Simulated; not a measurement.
# TaN: response to strain, part 2 of 2

Aim: deform TaN (equal xy, yz and zx engineering shear strains of +3 %) and compute stress, forces and field gradients with LAPW, PAW and all-electron datasets made for the crystal.

DFT PBEsol; a database cell (COD). «Crystal datasets» are all-electron PAW datasets made for this crystal.

**5. All-electron PAW on datasets made for the crystal**

File input.yaml:

```yaml
crystal:
  lattice:
    - [0.06537, 2.211685, 2.211685]
    - [2.211685, 0.06537, 2.211685]
    - [2.211685, 2.211685, 0.06537]
  atoms:
    - { symbol: Ta, position: [0.5, 0.5, 0.5] }
    - { symbol: "N", position: [0.0, 0.0, 0.0] }
kpoints:
  mp_grid: { grid: [9, 9, 9] }
scf:
  occupations: { method: fermi_dirac, width: 0.02 }
hamiltonian:
  xc: pbesol
  pseudopotentials: { kind: all_electron, datasets: crystal }
output:
  forces: true
  stress: true
  eigenvalues: true
  efg: { contact_densities: true }
```

Run with:

```bash
> dft run input.yaml --threads 1 --pin off --max-ram 3072MiB --backend cpu --events-out ev --progress --plain --runs-dir out
```

The log of the run:

```text
hamiltonian.pseudopotentials.datasets: crystal makes datasets for this crystal and solves the spheres of its atoms anew in each pass: cutoff 480.0 eV, the density's 1920.0 eV; for an error of 0.50 meV an atom under PBE, 1.0 meV for the cell; an energy difference from a run of another recipe may be off by several times the error for the cell, under r2SCAN by more, where some 0.1 meV an atom stays at smaller errors; N in spheres of 0.894 Å, 5 of its electrons in bands; Ta in spheres of 1.281 Å, 27 of its electrons in bands
band count auto-derived: 22 (N_el = 32.0; filled up to band 16; 20 by the electrons, moments and atoms)
Ta: output.efg is read without spin–orbit coupling, which moves field gradients at and beside such atoms by some per cent and up to a factor of two; PAW files take it under magnetization.noncollinear and magnetization.spin_orbit
Engine: dft
Pseudopotentials: kind: all_electron
Pseudopotential: Ta, paw, valence charge 27, recommended cutoff 480 eV (normal), Koelling and Harmon's equation, gaussian nucleus
Pseudopotential: N, paw, valence charge 5, recommended cutoff 480 eV (normal), Koelling and Harmon's equation, gaussian nucleus
Functional definition: PBEsol
  exchange = pbesol_x
  correlation = pbesol_c
Crystal: 2 atoms, lattice volume = 20.678 Å³
Basis set: ecut = 480 eV, 531 PW (Γ), exchange–correlation on 48×48×48 points (8 copies of the dense FFT grid, shifted against one another)
Bands: 22, of which v1, the nominal top of the filled ones, is band 16 counted from 1 (15 counted from 0)
Symmetry: 12 space group operations
Space group: R-3m (ITA 166), of the structure as read, at distance tolerance 2.7e-5 Å
k-points: 85 of 729
Non-local potential: Ta, projectors of the file, l = 0: 2, l = 1: 2, l = 2: 1, l = 3: 2
Non-local potential: N, projectors of the file, l = 0: 1, l = 1: 1
PAW form: soft (Blöchl's): semilocal exchange-correlation on the pseudo side does not see the compensation charge
PAW one-centre angular grid: Ta, 590 points (default); XC on its mesh's 1799 points in the sphere
PAW one-centre angular grid: N, 110 points (default); XC on its mesh's 1919 points in the sphere
Initial density: superposition of atomic densities (neutral atoms: chi_scale 0, normalization atom)
Initial wavefunctions: pseudopotential atomic-orbital guess
Functional: x = pbesol(κ = 0.804, μ = 0.12345679012345678), c = pbesol(β = 0.046)
iter 1 solved again at ethr=3.17e-2 eV; its pass at ethr=1.00e-1 eV (dr2=1.01e1 eV) is discarded
SCF iter   1: F=—  HF=-425932.708988 eV  |F-HF|=—  |Δ(HF+E_count)|=         —  Δρ=1.96e-1  dr2=9.85e0  ethr=3.17e-2  ⟨swp⟩=2.0  Hψ=9484  notcnv=0
preconditioner: auto → Kerker (q_TF=auto, 2.934 Å⁻¹)  [metal: Δε(μ)=0.036 eV  Ē_g=24.332 eV  σ=0.020 eV  W_gap=0.42  n_scr=14 (ndim 8)  ℏωp=44.7 eV  f_vac=0.000  D(μ)=0.90/eV (n_scr^D=8)]
SCF iter   2: F=—  HF=-425930.488519 eV  |F-HF|=—  |Δ(HF+E_count)|=    2.22e0  Δρ=7.10e-2  dr2=1.39e0  ethr=3.08e-2  ⟨swp⟩=2.7  Hψ=3838  notcnv=0
SCF iter   3: F=—  HF=-425930.064230 eV  |F-HF|=—  |Δ(HF+E_count)|=   4.24e-1  Δρ=3.40e-2  dr2=1.47e-1  ethr=4.35e-3  ⟨swp⟩=3.0  Hψ=4254  notcnv=0  defer=1
SCF iter   4: F=—  HF=-425930.048807 eV  |F-HF|=—  |Δ(HF+E_count)|=   1.54e-2  Δρ=1.57e-2  dr2=2.30e-2  ethr=4.60e-4  ⟨swp⟩=3.0  Hψ=4457  notcnv=0
iter 5 solved again at ethr=3.92e-6 eV; its pass at ethr=7.18e-5 eV (dr2=1.26e-3 eV) is discarded
SCF iter   5: F=—  HF=-425930.052852 eV  |F-HF|=—  |Δ(HF+E_count)|=   4.04e-3  Δρ=3.46e-3  dr2=1.25e-3  ethr=3.92e-6  ⟨swp⟩=2.0  Hψ=8426  notcnv=0
SCF iter   6: F=—  HF=-425930.052231 eV  |F-HF|=—  |Δ(HF+E_count)|=   6.21e-4  Δρ=1.47e-3  dr2=1.85e-4  ethr=3.92e-6  ⟨swp⟩=3.0  Hψ=4179  notcnv=0
SCF iter   7: F=—  HF=-425930.052155 eV  |F-HF|=—  |Δ(HF+E_count)|=   7.57e-5  Δρ=1.80e-4  dr2=5.20e-6  ethr=5.77e-7  ⟨swp⟩=2.0  Hψ=4549  notcnv=0
SCF iter   8: F=—  HF=-425930.052115 eV  |F-HF|=—  |Δ(HF+E_count)|=   4.01e-5  Δρ=5.98e-5  dr2=6.27e-7  ethr=1.62e-8  ⟨swp⟩=2.0  Hψ=4354  notcnv=0
SCF iter   9: F=-425930.052115 eV  HF=-425930.052115 eV  |F-HF|=2.44e-9  |Δ(HF+E_count)|=   1.72e-7  Δρ=1.08e-5  dr2=1.71e-8  ethr=1.96e-9  ⟨swp⟩=3.0  Hψ=4084  notcnv=0
SCF 1 converged in 9 iterations: F = -425930.052116 eV  dr2 = 1.71e-8
  Residual-converged pass: ⟨swp⟩=3.0  Hψ=3346  notcnv=0  max |occ|·‖R‖ = 5.2e-6 eV (tolerance 5.3e-6 eV)  dr2=1.70e-8  dr2_onsite=1.42e-8  max |Δocc| = 1.6e-10
SCF converged after 9 iterations
Free energy (F): -425930.052116 eV
Harris-Foulkes:  -425930.052116 eV  (|F-HF|=2.44e-9)
Internal energy: -425930.051044 eV  (E = F + TS)
E sigma→0 (E₀):  -425930.051580 eV
Entropy (-TS):   -0.001072 eV (-0.536 meV/atom)
Past the cutoff: the bands carry plane waves up to 1.75 times it, of which those up to 1.5 times it add -0.000294 eV an atom, each by itself; the spheres take 0.000214 eV an atom off the energy for waves past 1.75 times it
By the cutoff:   a pressure is off by up to 0.008 GPa (1.2 times the spheres' own share and the shells' term, over an atom's volume, and 0.004 GPa: a bound that held against runs at twice the plane waves)
Past the cutoffs: a stress includes 0.0018 GPa for waves and charges beyond them, in addition to the slope of what the spheres take
In the spheres:  the bands' charges fall short by 5.2e-7 e at most (sound up to 1e-3)
Fermi energy:    27.507634 eV
--- Per-component energies (eV) ---
  The terms above E_closure are by the made datasets' own strengths, without shells solved beside the bands.
--- Forces (eV/Å), atoms counted from 1 ---
  atom   1  Ta    -0.00000000    -0.00000000    -0.00000000
  atom   2  N      0.00000000     0.00000000     0.00000000
  max |Σ_I F_I| component: 1.26e-29 eV/Å
--- Stress (GPa, compression-positive) ---
        4.717600      -2.372803      -2.372803
       -2.372803       4.717600      -2.372803
       -2.372803      -2.372803       4.717600
  P = ⅓ Tr σ = 4.7176 GPa (47.176 kbar)
--- PAW observables at the nuclei: V_zz in 10²¹ V/m², potentials from the cell's mean, atoms counted from 1 ---
  atom   1  Ta V_zz =    +0.918176   η = 0.0000   by run symmetry: allowed
            electrostatic potential = -14499.507203 V   contact ρ = 8140122.295230 e/Å³
  atom   2  N  V_zz =    +0.298318   η = 0.0000   by run symmetry: allowed
            electrostatic potential = -529.752936 V   contact ρ = 1403.840341 e/Å³
--- Band table (eV; the first three rows and the last of 85) ---
  k-point 0: bands = ["-41.7561", "-8.0676", "-7.9576", "-7.9576", "6.4766", "6.4792", "6.4792", "6.5209", "6.5550", "6.5550", "6.5679", "8.6022", "23.5862", "23.8555", "23.8555", "24.9112", "25.6421", "25.6421", "27.6965", "27.6965", "29.4436"]
  k-point 1: bands = ["-41.7479", "-8.1110", "-8.0488", "-7.9719", "6.4716", "6.4822", "6.4840", "6.5248", "6.5500", "6.5543", "6.5630", "8.9250", "22.5094", "22.6511", "22.9576", "25.4169", "26.0556", "26.0651", "28.8623", "28.8678", "30.3094"]
  k-point 2: bands = ["-41.7272", "-8.4008", "-8.0873", "-8.0079", "6.4560", "6.4953", "6.4962", "6.5352", "6.5380", "6.5454", "6.5585", "9.7809", "20.4107", "21.2276", "21.6091", "26.4894", "26.6170", "27.1273", "31.1145", "31.1464", "31.9729"]
  k-point 84: bands = ["-41.6980", "-8.9027", "-8.1199", "-8.0464", "6.4444", "6.5085", "6.5115", "6.5250", "6.5277", "6.5517", "6.5636", "11.5779", "17.3591", "20.2684", "20.2820", "28.6273", "29.2225", "29.2717", "32.7082", "34.8212", "35.0891"]
```

It took 15 s on 1 thread of Arm Neoverse V1, shared host; peak memory 0.58 GiB.

Read from it: pressure 4.72 GPa; no gap; Vzz Ta1 0.92 (η = 0.00), N2 0.30 (η = 0.00) (10²¹ V/m²).

**6. Stress and forces compared**

Stress (GPa, compression positive):

```
          method    xx    yy    zz     yz     xz     xy
            LAPW  4.72  4.72  4.72  -2.37  -2.37  -2.37
             PAW  4.77  4.77  4.77  -2.37  -2.37  -2.37
crystal datasets  4.72  4.72  4.72  -2.37  -2.37  -2.37
```

```
          method  pressure (GPa)  Vzz Ta1 (10²¹ V/m²)  Vzz N2 (10²¹ V/m²)  SCF cycles, all passes
            LAPW            4.72                    –                   –                       8
             PAW            4.77                 0.79                0.30                       6
crystal datasets            4.72                 0.92                0.30                       9
```

**7. Results**

The summary covers parts 1 to 2.

| quantity | value |
| --- | --- |
| pressure | LAPW 4.72, PAW 4.77, crystal datasets 4.72 GPa |
| largest shear or deviatoric stress (LAPW) | 2.37 GPa |

The largest part of the stress beyond the pressure is 2.37 GPa in size; the atoms are carried along and not relaxed. No run of the undeformed cell stands beside it, so the pressure holds what the given cell had before the change. PAW: stress within 0.05 GPa of LAPW. Crystal datasets: stress within 0.01 GPa of LAPW. Spin-orbit coupling is left out, though the cell holds Ta; in elements this heavy it can shift bands and gaps by tenths of an eV.
